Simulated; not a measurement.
# NbRu3 (Pm-3m): relaxation of the ions from a Python script

Where do the atoms of NbRu3 (Pm-3m) settle in the given cell? The task is a relaxation of the ions, for NbRu3 (Pm-3m).

Program: the Python package of the program. Level of theory: DFT PBEsol, plane waves, PAW. These are calculated values, not measurements.

## 1. The system

It takes space group Pm-3m (No. 221, cubic). Conventional cell: a = 3.880 Å, b = 3.880 Å, c = 3.880 Å, α = 90.00°, β = 90.00°, γ = 90.00°. Nb (site symmetry m-3m) is surrounded by 12 Ru at 2.74 Å. Ru (site symmetry 4/mmm) has 4 Nb at 2.74 Å and 8 Ru at 2.74 Å as nearest neighbours.

No structure file is read: the coordinates are typed or built in the script.

## 2. Script

Contents of nbru3_relax.py:

```python
'''Geometry optimisation of NbRu3 from a disturbed start.'''

from pathlib import Path

import dft as az
from ase import Atoms
from ase.io.cube import read_cube_data
from ase.neighborlist import neighbor_list
from ase.units import Bohr
import numpy as np
from pymatgen.core import Lattice, Structure
from pymatgen.io.ase import AseAtomsAdaptor

SETTINGS = {
    'kgrid': (5, 5, 5),
    'filling': 'fermi_dirac',
    'width_ev': 0.1,
}

pmg_structure = Structure(
    Lattice([(3.88, 0.0, 0.0), (0.0, 3.88, 0.0), (0.0, 0.0, 3.88)]),
    ['Nb', 'Ru', 'Ru', 'Ru'],
    [
        (0.0, 0.0, 0.0),
        (0.0, 0.5, 0.5),
        (0.5, 0.0, 0.5),
        (0.5, 0.5, 0.0),
    ],
)
xtal = az.Crystal.from_ase(AseAtomsAdaptor.get_atoms(pmg_structure))
# push one atom off its site

calculation = (
    xtal.move(3, to=(0.5, 0.5, 0.0128866)).calculation()
    .functional(az.Functional.PBESOL)
    .kpoints(*SETTINGS['kgrid'], center='gamma')
    .occupations(SETTINGS['filling'], width=SETTINGS['width_ev'])
    .relax()
    .density()
    .output_files(volumetric_format='cube')
    .stress()
)
steps = []


def collect(event):
    if event['event'] == 'relax_step':
        steps.append(event['data'])


out = calculation.session().plan().execute(on_event=collect)
data = out.report
for s in steps:
    flag = '' if s['accepted'] else '  (rejected)'
    print('step %2d  E = %.5f eV  largest force component = %.4f eV/A%s' % (s['step'], s['lagrangian_ev'], s['allowed_force_max_ev_ang'], flag))

first, last = steps[0], steps[-1]
symbols = [site.symbol for site in out.lattice.sites]
print(f'energy gained {first["lagrangian_ev"] - last["lagrangian_ev"]:.4f} eV in {len(steps) - 1} steps')

final = Atoms(symbols, positions=last['positions_ang'], cell=out.lattice.cell_ang, pbc=True)
i, j, d = neighbor_list('ijd', final, 4.5)
print('neighbours within 1.1 times the shortest distance of each atom (A)')
for atom in range(len(final)):
    near = [m for m in np.argsort(d) if i[m] == atom]
    shell = [m for m in near if d[m] < 1.1 * d[near[0]]]
    print(f'{symbols[atom]}{atom} ({len(shell)}):', ', '.join(f'{symbols[j[m]]} {d[m]:.3f}' for m in shell))

print('atom   start x y z (A)              end x y z (A)')
for symbol, a, b in zip(symbols, first['positions_ang'], last['positions_ang']):
    print(f'{symbol:3s}', ' '.join(f'{v:8.4f}' for v in a), '  ', ' '.join(f'{v:8.4f}' for v in b))

for key in ('converged', 'n_iterations', 'n_electrons', 'n_kpoints', 'n_pw', 'n_symmetry_ops', 'free_energy_ev', 'fermi_energy_ev'):
    print(f'{key:18s} {data[key]}')

# cube files hold the density in electrons per cubic bohr
folder = Path(out.write_results('cubes'))
print('\n'.join((folder / 'rho.cube').read_text().splitlines()[: 6 + 4]))
values, cube_atoms = read_cube_data(str(folder / 'rho.cube'))
print('electrons from the file:', round(values.mean() * cube_atoms.get_volume() / Bohr ** 3, 3))

# principal values and the von Mises stress of the deviator
principal = np.linalg.eigvalsh(np.array(data['stress_gpa']))
mises = np.sqrt(0.5 * sum((principal[i] - principal[i - 1]) ** 2 for i in range(3)))
print('principal stresses (GPa, compression positive):', np.round(principal, 3))
print(f'mean {principal.mean():.3f} GPa, von Mises {mises:.3f} GPa, PV = {principal.mean() * data["setup"]["cell_volume_ang3"] / 160.21766:.4f} eV')
```

## 3. The calls as engine input

The engine receives this input:

```yaml
crystal:
  lattice:
    - [3.88, 0.0, 0.0]
    - [0.0, 3.88, 0.0]
    - [0.0, 0.0, 3.88]
  atoms:
    - { symbol: Nb, position: [0.0, 0.0, 0.0] }
    - { symbol: Ru, position: [0.0, 0.5, 0.5] }
    - { symbol: Ru, position: [0.5, 0.0, 0.5] }
    - { symbol: Ru, position: [0.5, 0.5, 0.0128866] }
kpoints:
  mp_grid:
    grid: [5, 5, 5]
    shift: [0.0, 0.0, 0.0]
hamiltonian:
  xc: pbesol
scf:
  occupations:
    method: fermi_dirac
    width: 0.1
relax: {}
output:
  write_density: true
  volumetric_format: cube
  stress: true
```

## 4. Launch

Run with:

```bash
$ python nbru3_relax.py
```

What it wrote:

```text
DeckWarning: basis.ecutwfc = 420 eV, auto-derived from the records' recommended cutoffs: set by Nb (normal level)
DeckWarning: output.stress: scf.convergence.dr2_threshold = 1e-7 eV (the SCF's general default) is looser than the 4e-10 eV advised for a printed stress (1e-10 eV for each atom of the cell: 4). What an SCF threshold leaves in a stress goes as its square root, [...]
step  1  E = -21945.46533 eV  largest force component = 0.2335 eV/A
step  2  E = -21945.46993 eV  largest force component = 0.0952 eV/A
step  3  E = -21945.47099 eV  largest force component = 0.0214 eV/A
step  4  E = -21945.47104 eV  largest force component = 0.0003 eV/A
energy gained 0.0057 eV in 3 steps
neighbours within 1.1 times the shortest distance of each atom (A)
Nb0 (12): Ru 2.744, Ru 2.744, Ru 2.744, Ru 2.744, Ru 2.744, Ru 2.744, Ru 2.744, Ru 2.744, Ru 2.744, Ru 2.744, Ru 2.744, Ru 2.744
Ru1 (12): Ru 2.744, Ru 2.744, Nb 2.744, Nb 2.744, Ru 2.744, Ru 2.744, Ru 2.744, Ru 2.744, Nb 2.744, Nb 2.744, Ru 2.744, Ru 2.744
Ru2 (12): Ru 2.744, Ru 2.744, Nb 2.744, Nb 2.744, Ru 2.744, Ru 2.744, Ru 2.744, Ru 2.744, Nb 2.744, Nb 2.744, Ru 2.744, Ru 2.744
Ru3 (12): Ru 2.744, Ru 2.744, Ru 2.744, Ru 2.744, Nb 2.744, Nb 2.744, Nb 2.744, Nb 2.744, Ru 2.744, Ru 2.744, Ru 2.744, Ru 2.744
atom   start x y z (A)              end x y z (A)
Nb    0.0000   0.0000   0.0000     -0.0000   0.0000   0.0125
Ru    0.0000   1.9400   1.9400     -0.0000   1.9400   1.9525
Ru    1.9400   0.0000   1.9400      1.9400   0.0000   1.9525
Ru    1.9400   1.9400   0.0500      1.9400   1.9400   0.0126
converged          True
n_iterations       6
n_electrons        61.0
n_kpoints          18
n_pw               1189
n_symmetry_ops     8
free_energy_ev     -21945.471039035438
fermi_energy_ev    21.560774828166142
dft rho
values in e/bohr^3 (x slowest, z fastest)
    4    0.000000    0.000000    0.000000
   27    0.271561    0.000000    0.000000
   27    0.000000    0.271561    0.000000
   27    0.000000    0.000000    0.271561
   41   41.000000   -0.000000    0.000000    0.023536
   44   44.000000   -0.000000    3.666069    3.689669
   44   44.000000    3.666069    0.000000    3.689669
   44   44.000000    3.666069    3.666069    0.023751
electrons from the file: 61.0
principal stresses (GPa, compression positive): [-5.866 -5.866 -5.866]
mean -5.866 GPa, von Mises 0.000 GPa, PV = -2.1385 eV
```

(Warnings from the package without file and line, shortened.)

It took 13 s on 1 thread of Arm Neoverse V1, shared host; peak memory 0.45 GiB.

## 5. The run's own record

From the engine's report, whether the script printed it or not:

| item | value |
| --- | --- |
| SCF cycles in all | 24 |
| k-points solved | 18 |
| plane waves | 1189 |
| bands | 37 |
| valence electrons | 61 |
| free energy (eV) | -21945.47104 |
| Fermi level (eV) | 21.561 |
| pressure (GPa; positive when compressed) | -5.87 |

## 6. How the relaxation went

Relaxation path:

```csv
step,E - E(step 1) (eV/cell),largest force component (eV/Å)
1,0.0000,0.2335
2,-0.0046,0.0952
3,-0.0057,0.0214
4,-0.0057,0.0003
```

Step 1 is the start.

## 7. Outcome

| quantity | value |
| --- | --- |
| free energy | -21945.4710 eV (-5486.3678 eV/atom) |
| moves of the relaxation | 3 |
| energy gained | 1.4 meV/atom |
| last largest force component | 0.0003 eV/Å |

**Reading.** After 3 moves the largest shift is 0.037 Å, of atom 4 (Ru). The script had first distorted the structure, so the gain undoes that, in part or whole. Within 0.02 Å the atoms end in space group Pm-3m, from P4mm at the start. What to keep in mind:
- No spin polarisation was allowed.
- The mesh is modest for a metal, so energies can be off by several to tens of meV an atom and pressures by half a GPa or more; differences at equal mesh fare better.
- An absolute Fermi energy rests on an arbitrary zero of the periodic potential and has no direct meaning.
- Energies along a relaxation are free energies. A last row that repeats the one before re-solves the same geometry more tightly.
- The fields are valence quantities on the plane-wave grid; their values near the nuclei depend on the potentials.
